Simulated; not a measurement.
# TePt: pressure against volume, part 2 of 4

How stiff is TePt, and at what volume does the pressure vanish? The cell is scaled evenly, atoms carried along, and solved with LAPW, PAW and all-electron datasets made for the crystal.

DFT LDA; a database cell (COD). «Crystal datasets» are all-electron PAW datasets made for this crystal. The steps go on from the part before.

### Step 6. Volume × 0.98, PAW

input.yaml

```yaml
crystal:
  lattice:
    - [4.0834083776, 0.0, 0.0]
    - [-2.0417041888, 3.5363353889, 0.0]
    - [0.0, 0.0, 5.4094485631]
  atoms:
    - { symbol: Te, position: [0.3333333333, 0.6666666667, 0.25] }
    - { symbol: Te, position: [0.6666666667, 0.3333333333, 0.75] }
    - { symbol: Pt, position: [0.0, 0.0, 0.0] }
    - { symbol: Pt, position: [0.0, 0.0, 0.5] }
kpoints:
  mp_grid: { grid: [9, 9, 6] }
scf:
  occupations: { method: fermi_dirac, width: 0.05 }
hamiltonian:
  xc: lda
  pseudopotentials: { kind: paw }
output:
  forces: true
  stress: true
  eigenvalues: true
  efg: { contact_densities: true }
```

Launch:

```bash
$ dft run input.yaml --threads 1 --pin off --max-ram 4096MiB --backend cpu --events-out ev --progress --plain --runs-dir out
```

The log of the run:

```text
Te, Pt: output.efg is read without spin–orbit coupling, which moves field gradients at and beside such atoms by some per cent and up to a factor of two; PAW files take it under magnetization.noncollinear and magnetization.spin_orbit
Engine: dft
Pseudopotentials: kind: paw
Pseudopotential: Te, paw, valence charge 16, recommended cutoff 420 eV (normal)
Pseudopotential: Pt, paw, valence charge 18, recommended cutoff 420 eV (normal)
Functional definition: SPW92
  exchange = slater_x
  correlation = pw_c
Crystal: 4 atoms, lattice volume = 78.114 Å³
Basis set: ecut = 420 eV, 1555 PW (Γ)
Bands: 41, of which v1, the nominal top of the filled ones, is band 34 counted from 1 (33 counted from 0)
Symmetry: 24 space group operations
Space group: P63/mmc (ITA 194), of the structure as read, at distance tolerance 4.3e-5 Å
k-points: 48 of 486
Non-local potential: Te, projectors of the file, l = 0: 2, l = 1: 2, l = 2: 2, l = 3: 2
Non-local potential: Pt, projectors of the file, l = 0: 3, l = 1: 2, l = 2: 2, l = 3: 1
PAW form: soft (Blöchl's): semilocal exchange-correlation on the pseudo side does not see the compensation charge
PAW frozen core: Te, regenerated for the run's functional, and the local potential with it (the file was generated under x = pbe(κ = 0.804, μ = 0.2195149727645171), c = pbe(β = 0.06672455060314922))
PAW frozen core: Pt, regenerated for the run's functional, and the local potential with it (the file was generated under x = pbe(κ = 0.804, μ = 0.2195149727645171), c = pbe(β = 0.06672455060314922))
PAW one-centre angular grid: Te, 590 points (default); XC on 64 Gauss nodes
PAW one-centre angular grid: Pt, 590 points (default); XC on 64 Gauss nodes
Initial density: superposition of atomic densities (neutral atoms: chi_scale 0, normalization atom), corrected by the library's trained network
Initial wavefunctions: pseudopotential atomic-orbital guess
Functional: x = slater, c = lda
SCF iter   1: F=—  HF=-38144.993680 eV  |F-HF|=—  |Δ(HF+E_count)|=         —  Δρ=7.59e-3  dr2=1.92e-2  ethr=1.77e-3  ⟨swp⟩=6.5  Hψ=7787  notcnv=0  defer=1
preconditioner: auto → LDOS  [metal: Δε(μ)=0.072 eV  Ē_g=9.379 eV  σ=0.050 eV  W_gap=0.34  n_scr=22 (ndim 8)  ℏωp=23.8 eV  f_vac=0.014  D(μ)=2.21/eV (n_scr^D=20)  β→1.0]
SCF iter   2: F=—  HF=-38144.989137 eV  |F-HF|=—  |Δ(HF+E_count)|=   4.54e-3  Δρ=2.09e-3  dr2=2.95e-3  ethr=2.82e-5  ⟨swp⟩=2.0  Hψ=3863  notcnv=0  defer=67
SCF iter   3: F=—  HF=-38144.987246 eV  |F-HF|=—  |Δ(HF+E_count)|=   1.89e-3  Δρ=5.82e-4  dr2=1.90e-4  ethr=4.34e-6  ⟨swp⟩=2.0  Hψ=3430  notcnv=0  defer=67
SCF iter   4: F=—  HF=-38144.987166 eV  |F-HF|=—  |Δ(HF+E_count)|=   7.99e-5  Δρ=8.09e-5  dr2=2.93e-6  ethr=2.79e-7  ⟨swp⟩=2.1  Hψ=3140  notcnv=0  defer=67
SCF iter   5: F=—  HF=-38144.987170 eV  |F-HF|=—  |Δ(HF+E_count)|=   3.97e-6  Δρ=2.05e-5  dr2=3.96e-7  ethr=4.31e-9  ⟨swp⟩=2.8  Hψ=3735  notcnv=0  defer=67
SCF iter   6: F=-38144.987170 eV  HF=-38144.987170 eV  |F-HF|=1.93e-9  |Δ(HF+E_count)|=   8.65e-8  Δρ=1.90e-6  dr2=2.79e-9  ethr=1.47e-10  ⟨swp⟩=8.4  Hψ=7974  notcnv=0
SCF 1 converged in 6 iterations: F = -38144.987170 eV  dr2 = 2.79e-9
SCF converged after 6 iterations
Free energy (F): -38144.987170 eV
Harris-Foulkes:  -38144.987170 eV  (|F-HF|=1.93e-9)
Internal energy: -38144.969693 eV  (E = F + TS)
E sigma→0 (E₀):  -38144.978432 eV
Entropy (-TS):   -0.017477 eV (-4.369 meV/atom)
Fermi energy:    17.984712 eV
--- Per-component energies (eV) ---
  E_band       = -736.737126
  E_kinetic    = 1657.685956
  E_local      = -5554.982837  (includes V_loc(G=0)·N_el)
  E_nonlocal   = -193.342266
  E_hartree    = 2768.409386
  E_xc         = -775.359135
  E_vxc        = -824.190366  (∫ρ·V_xc dr)
  E_paw        = -27378.160664  (= ΣΔE_a)
  E_vpaw       = -1358.728348  (= ΣTr[D̂ρ^β])
  E_aug_tail   = 0.000003  (compensation charges beyond the density's cutoff)
  E_ewald      = -8671.505198
  E_core_change = 2.285061  (= ΣΔE_core)
  E_smearing   = -0.017477  (= −TS)
  E_closure    = -0.000000  (closes the sum)
  Σ components = -38144.987170   (vs F -38144.987170, Δ=0.00e0)
--- Forces (eV/Å), atoms counted from 1 ---
  atom   1  Te     0.00000000    -0.00000000     0.00000000
  atom   2  Te    -0.00000000     0.00000000     0.00000000
  atom   3  Pt     0.00000000     0.00000000     0.00000000
  atom   4  Pt     0.00000000     0.00000000     0.00000000
  max |Σ_I F_I| component: 1.16e-18 eV/Å
--- Stress (GPa, compression-positive) ---
       12.722845       0.000000       0.000000
        0.000000      12.722845       0.000000
        0.000000       0.000000      12.228951
  P = ⅓ Tr σ = 12.5582 GPa (125.582 kbar)
--- PAW observables at the nuclei: V_zz in 10²¹ V/m², potentials from the cell's mean, atoms counted from 1 ---
  atom   1  Te V_zz =    -7.723017   η = 0.0000   by run symmetry: allowed
            electrostatic potential = -8657.628340 V   contact ρ = 1462992.890588 e/Å³
  atom   2  Te V_zz =    -7.723017   η = 0.0000   by run symmetry: allowed
            electrostatic potential = -8657.628340 V   contact ρ = 1462992.890588 e/Å³
  atom   3  Pt V_zz =    -6.177892   η = 0.0000   by run symmetry: allowed
            electrostatic potential = -16122.481697 V   contact ρ = 12038561.873126 e/Å³
  atom   4  Pt V_zz =    -6.177892   η = 0.0000   by run symmetry: allowed
            electrostatic potential = -16122.481697 V   contact ρ = 12038561.873126 e/Å³
--- Band table (eV; the first three rows and the last of 48) ---
  k-point 0: bands = ["-80.9298", "-80.9135", "-35.3203", "-35.1091", "-35.1091", "-35.0755", "-35.0755", "-34.9817", "-19.9161", "-19.9161", "-19.9119", "-19.9119", "-19.8890", "-19.8890", "-19.8695", "-19.8695", "-19.8661", "-19.8645", "3.0163", "6.2504", "9.9156", "11.0883", "11.0883", "11.6953", "13.1781", "13.1781", "14.0858", "14.0858", "15.7668", "15.7668", "16.1909", "16.1909", "18.2283", "18.6780", "19.4733", "20.2433", "20.5319", "20.5319", "22.5101", "22.5101", "25.6953"]
  k-point 1: bands = ["-80.9287", "-80.9146", "-35.2980", "-35.1068", "-35.1068", "-35.0777", "-35.0777", "-35.0048", "-19.9159", "-19.9159", "-19.9123", "-19.9123", "-19.8876", "-19.8876", "-19.8707", "-19.8707", "-19.8659", "-19.8646", "3.1522", "5.8226", "10.4822", "11.2140", "11.2140", "11.9187", "13.2879", "13.2879", "13.6950", "13.6950", "15.2502", "15.2502", "16.9861", "16.9861", "17.3155", "17.6411", "20.2804", "20.3805", "20.3805", "21.0186", "22.6881", "22.6881", "24.9430"]
  k-point 2: bands = ["-80.9258", "-80.9176", "-35.2369", "-35.1007", "-35.1007", "-35.0839", "-35.0839", "-35.0676", "-19.9153", "-19.9153", "-19.9133", "-19.9133", "-19.8838", "-19.8838", "-19.8741", "-19.8741", "-19.8656", "-19.8649", "3.5509", "4.9901", "11.5834", "11.5834", "11.6740", "12.4832", "12.9217", "12.9217", "13.6048", "13.6048", "14.6640", "14.6640", "15.9189", "16.1963", "18.0817", "18.0817", "19.9075", "19.9075", "21.3525", "22.0556", "23.1392", "23.1392", "23.9742"]
  k-point 47: bands = ["-80.9216", "-80.9216", "-35.1524", "-35.1524", "-35.0946", "-35.0946", "-35.0939", "-35.0939", "-19.9129", "-19.9129", "-19.9121", "-19.9121", "-19.8810", "-19.8810", "-19.8802", "-19.8802", "-19.8614", "-19.8614", "5.2901", "5.2901", "10.9729", "10.9729", "11.1196", "11.1196", "12.6218", "12.6218", "14.0698", "14.0698", "14.3065", "14.3065", "15.4268", "15.4268", "15.7736", "15.7736", "20.7666", "20.7666", "22.3932", "22.3932", "23.2296", "23.2296", "26.1160"]
```

It took 4.7 s on 1 thread of Intel Xeon 6975P-C (Granite Rapids), shared host; peak memory 0.5 GiB.

In short: pressure 12.56 GPa; no gap; Vzz Te1 -7.72 (η = 0.00), Pt3 -6.18 (η = 0.00) (10²¹ V/m²).

### Step 7. Volume × 0.98, crystal datasets

Changes to input.yaml since step 6:

```diff
@@ -16,3 +16,3 @@
   xc: lda
-  pseudopotentials: { kind: paw }
+  pseudopotentials: { kind: all_electron, datasets: crystal }
 output:
```

Launch:

```bash
$ dft run input.yaml --threads 1 --pin off --max-ram 4096MiB --backend cpu --events-out ev --progress --plain --runs-dir out
```

The log of the run:

```text
hamiltonian.pseudopotentials.datasets: crystal makes datasets for this crystal and solves the spheres of its atoms anew in each pass: cutoff 280.0 eV, the density's 1120.0 eV; for an error of 0.50 meV an atom under PBE, 2.0 meV for the cell; an energy difference from a run of another recipe may be off by several times the error for the cell, under r2SCAN by more, where some 0.1 meV an atom stays at smaller errors; Te in spheres of 1.365 Å, 6 of its electrons in bands, 10 on its site; Pt in spheres of 1.349 Å, 10 of its electrons in bands, 8 on its site; only band paths and densities of states list, in semicore columns, the levels of the semicore shells that are solved separately: 4d of Te, 5s of Pt, 5p of Pt
band count auto-derived: 21 (N_el = 32.0; filled up to band 16; 20 by the electrons, moments and atoms)
Te, Pt: output.efg is read without spin–orbit coupling, which moves field gradients at and beside such atoms by some per cent and up to a factor of two; PAW files take it under magnetization.noncollinear and magnetization.spin_orbit
[... 7 set-up lines as earlier in the session ...]
Crystal: 4 atoms, lattice volume = 78.114 Å³
Basis set: ecut = 280 eV, 855 PW (Γ)
Bands: 21, of which v1, the nominal top of the filled ones, is band 16 counted from 1 (15 counted from 0)
[... 2 set-up lines as earlier in the session ...]
k-points: 48 of 486
[... 3 set-up lines as earlier in the session ...]
PAW one-centre angular grid: Te, 110 points (default); XC on its mesh's 1853 points in the sphere
PAW one-centre angular grid: Pt, 590 points (default); XC on its mesh's 1809 points in the sphere
[... 3 set-up lines as earlier in the session ...]
iter 1 solved again at ethr=1.10e-2 eV; its pass at ethr=1.00e-1 eV (dr2=3.53e0 eV) is discarded
SCF iter   1: F=—  HF=-1370823.778068 eV  |F-HF|=—  |Δ(HF+E_count)|=         —  Δρ=5.83e-2  dr2=2.40e0  ethr=1.10e-2  ⟨swp⟩=3.5  Hψ=6305  notcnv=0
preconditioner: auto → Kerker (q_TF=auto, 2.351 Å⁻¹)  [metal: Δε(μ)=0.033 eV  Ē_g=8.200 eV  σ=0.050 eV  W_gap=0.16  n_scr=22 (ndim 8)  ℏωp=23.8 eV  f_vac=0.000  D(μ)=2.37/eV (n_scr^D=22)]
SCF iter   2: F=—  HF=-1370823.328555 eV  |F-HF|=—  |Δ(HF+E_count)|=   4.50e-1  Δρ=2.77e-2  dr2=5.07e-1  ethr=7.50e-3  ⟨swp⟩=2.0  Hψ=2018  notcnv=0  defer=1
SCF iter   3: F=—  HF=-1370823.123607 eV  |F-HF|=—  |Δ(HF+E_count)|=   2.05e-1  Δρ=7.21e-3  dr2=6.89e-2  ethr=1.59e-3  ⟨swp⟩=3.1  Hψ=2470  notcnv=0  defer=1
iter 4 solved again at ethr=9.67e-6 eV; its pass at ethr=2.15e-4 eV (dr2=3.09e-3 eV) is discarded
SCF iter   4: F=—  HF=-1370823.130145 eV  |F-HF|=—  |Δ(HF+E_count)|=   6.54e-3  Δρ=1.84e-3  dr2=2.93e-3  ethr=9.67e-6  ⟨swp⟩=2.3  Hψ=5062  notcnv=0  defer=1
SCF iter   5: F=—  HF=-1370823.129551 eV  |F-HF|=—  |Δ(HF+E_count)|=   5.94e-4  Δρ=7.63e-4  dr2=7.20e-4  ethr=9.16e-6  ⟨swp⟩=2.0  Hψ=1793  notcnv=0
SCF iter   6: F=—  HF=-1370823.129400 eV  |F-HF|=—  |Δ(HF+E_count)|=   1.51e-4  Δρ=4.61e-4  dr2=1.80e-4  ethr=2.25e-6  ⟨swp⟩=3.0  Hψ=1940  notcnv=0
SCF iter   7: F=—  HF=-1370823.129383 eV  |F-HF|=—  |Δ(HF+E_count)|=   1.66e-5  Δρ=6.41e-5  dr2=4.83e-6  ethr=5.63e-7  ⟨swp⟩=2.0  Hψ=1792  notcnv=0
SCF iter   8: F=—  HF=-1370823.129384 eV  |F-HF|=—  |Δ(HF+E_count)|=   6.67e-7  Δρ=2.24e-5  dr2=5.60e-7  ethr=1.51e-8  ⟨swp⟩=3.1  Hψ=2136  notcnv=0
SCF iter   9: F=-1370823.129384 eV  HF=-1370823.129384 eV  |F-HF|=2.24e-8  |Δ(HF+E_count)|=   2.79e-8  Δρ=5.40e-6  dr2=3.47e-8  ethr=1.75e-9  ⟨swp⟩=2.7  Hψ=1853  notcnv=0
SCF 1 converged in 9 iterations: F = -1370823.129384 eV  dr2 = 3.47e-8
  Residual-converged pass: ⟨swp⟩=4.0  Hψ=2706  notcnv=0  max |occ|·‖R‖ = 6.7e-6 eV (tolerance 6.7e-6 eV)  dr2=3.11e-8  dr2_onsite=2.59e-8  max |Δocc| = 9.9e-10
SCF converged after 9 iterations
Free energy (F): -1370823.129384 eV
Harris-Foulkes:  -1370823.129384 eV  (|F-HF|=2.24e-8)
Internal energy: -1370823.111921 eV  (E = F + TS)
E sigma→0 (E₀):  -1370823.120653 eV
Entropy (-TS):   -0.017463 eV (-4.366 meV/atom)
Past the cutoff: the bands carry plane waves up to 1.75 times it, of which those up to 1.5 times it add -0.000260 eV an atom, each by itself; the spheres take 0.000280 eV an atom off the energy for waves past 1.75 times it
By the cutoff:   a pressure is off by up to 0.007 GPa (1.2 times the spheres' own share and the shells' term, over an atom's volume, and 0.004 GPa: a bound that held against runs at twice the plane waves)
Past the cutoffs: a stress includes 0.0017 GPa for waves and charges beyond them, in addition to the slope of what the spheres take
In the spheres:  the bands' charges fall short by 6.9e-7 e at most (sound up to 1e-3), those of shells solved beside the bands by 2.9e-7 e (sound up to 5e-4)
Fermi energy:    21.853618 eV
--- Per-component energies (eV) ---
  The terms above E_closure are by the made datasets' own strengths, without shells solved beside the bands.
--- Forces (eV/Å), atoms counted from 1 ---
  atom   1  Te     0.00000000    -0.00000000     0.00000000
  atom   2  Te     0.00000000     0.00000000     0.00000000
  atom   3  Pt    -0.00000000     0.00000000     0.00000000
  atom   4  Pt     0.00000000     0.00000000     0.00000000
  max |Σ_I F_I| component: 1.85e-17 eV/Å
--- Stress (GPa, compression-positive) ---
       12.758670       0.000000       0.000000
       -0.000000      12.758670       0.000000
        0.000000       0.000000      12.250648
  P = ⅓ Tr σ = 12.5893 GPa (125.893 kbar)
  It holds what live shells' own plane waves past their cutoff add
--- PAW observables at the nuclei: V_zz in 10²¹ V/m², potentials from the cell's mean, atoms counted from 1 ---
  atom   1  Te V_zz =    -7.514575   η = 0.0000   by run symmetry: allowed
            electrostatic potential = -8653.410157 V   contact ρ = 1462797.641336 e/Å³
  atom   2  Te V_zz =    -7.514575   η = 0.0000   by run symmetry: allowed
            electrostatic potential = -8653.410157 V   contact ρ = 1462797.641336 e/Å³
  atom   3  Pt V_zz =    -6.166817   η = 0.0000   by run symmetry: allowed
            electrostatic potential = -16115.923871 V   contact ρ = 12031200.909689 e/Å³
  atom   4  Pt V_zz =    -6.166817   η = 0.0000   by run symmetry: allowed
            electrostatic potential = -16115.923871 V   contact ρ = 12031200.909689 e/Å³
--- Band table (eV; the first three rows and the last of 48) ---
  k-point 0: bands = ["6.8850", "10.1199", "13.7828", "14.9565", "14.9565", "15.5630", "17.0452", "17.0452", "17.9536", "17.9536", "19.6350", "19.6350", "20.0585", "20.0585", "22.0953", "22.5477", "23.3393", "24.1121", "24.4033"]
  k-point 1: bands = ["7.0210", "9.6919", "14.3495", "15.0822", "15.0822", "15.7864", "17.1549", "17.1549", "17.5628", "17.5628", "19.1177", "19.1177", "20.8544", "20.8544", "21.1826", "21.5091", "24.1473", "24.2517", "24.2517"]
  k-point 2: bands = ["7.4197", "8.8592", "15.4515", "15.4515", "15.5415", "16.3508", "16.7896", "16.7896", "17.4717", "17.4717", "18.5312", "18.5312", "19.7858", "20.0635", "21.9506", "21.9506", "23.7781", "23.7781", "25.2196"]
  k-point 47: bands = ["9.1591", "9.1591", "14.8405", "14.8405", "14.9870", "14.9870", "16.4896", "16.4896", "17.9376", "17.9376", "18.1733", "18.1733", "19.2956", "19.2956", "19.6409", "19.6409", "24.6378", "24.6378", "26.2620"]
```

Run time: 12 s. Hardware: 1 thread of Intel Xeon 6975P-C (Granite Rapids), shared host; peak memory 0.76 GiB.

Result: pressure 12.59 GPa; no gap; Vzz Te1 -7.51 (η = 0.00), Pt3 -6.17 (η = 0.00) (10²¹ V/m²).

### Step 8. Volume × 1.01, LAPW

input.yaml

```yaml
crystal:
  lattice:
    - [4.1246577187, 0.0, 0.0]
    - [-2.0623288593, 3.5720583662, 0.0]
    - [0.0, 0.0, 5.4640931562]
  atoms:
    - { symbol: Te, position: [0.3333333333, 0.6666666667, 0.25] }
    - { symbol: Te, position: [0.6666666667, 0.3333333333, 0.75] }
    - { symbol: Pt, position: [0.0, 0.0, 0.0] }
    - { symbol: Pt, position: [0.0, 0.0, 0.5] }
kpoints:
  mp_grid: { grid: [9, 9, 6] }
  band_path:
    path:
      - [0.0, 0.0, 0.0]
      - [0.5, 0.0, 0.0]
      - [0.3333333333, 0.3333333333, 0.0]
      - [0.0, 0.0, 0.0]
      - [0.0, 0.0, 0.5]
      - [0.5, 0.0, 0.5]
      - [0.3333333333, 0.3333333333, 0.5]
      - [0.0, 0.0, 0.5]
      - [0.5, 0.0, 0.5]
    npoints: 5
scf:
  occupations: { method: fermi_dirac, width: 0.05 }
hamiltonian:
  xc: lda
  pseudopotentials: { kind: all_electron, lapw: { basis_error: 0.001 } }
output:
  forces: true
  stress: true
  eigenvalues: true
```

Launch:

```bash
$ dft run input.yaml --threads 1 --pin off --max-ram 4096MiB --backend cpu --events-out ev --progress --plain --runs-dir out
```

The log of the run, shortened:

```text
LAPW: plane waves up to 8.569 Å⁻¹, error target 1.0e-3 eV per atom; small_component_spin mean_spin; Te in spheres of 1.366 Å, 24 of its electrons in bands, Dirac shells []; Pt in spheres of 1.366 Å, 42 of its electrons in bands, Dirac shells []
[...]
[... 2 set-up lines as earlier in the session ...]
[...]
  atom   1  Te    -0.00000000     0.00000000     0.00000000
  atom   2  Te     0.00000000    -0.00000000     0.00000000
  atom   3  Pt     0.00000000     0.00000000     0.00000000
  atom   4  Pt    -0.00000000     0.00000000     0.00000000
[...]
--- Stress (GPa, compression-positive) ---
        7.086702      -0.000000       0.000000
       -0.000000       7.086702       0.000000
        0.000000       0.000000       6.253275
  P = ⅓ Tr σ = 6.8089 GPa (68.089 kbar)
--- Band table (eV; the first three rows and the last of 48) ---
[...]
```

Wall time 46 s (1 thread of Intel Xeon 6975P-C (Granite Rapids), shared host); peak memory 0.8 GiB.

This run gives: pressure 6.81 GPa; no gap.

(Part 2 of 4 ends here.)
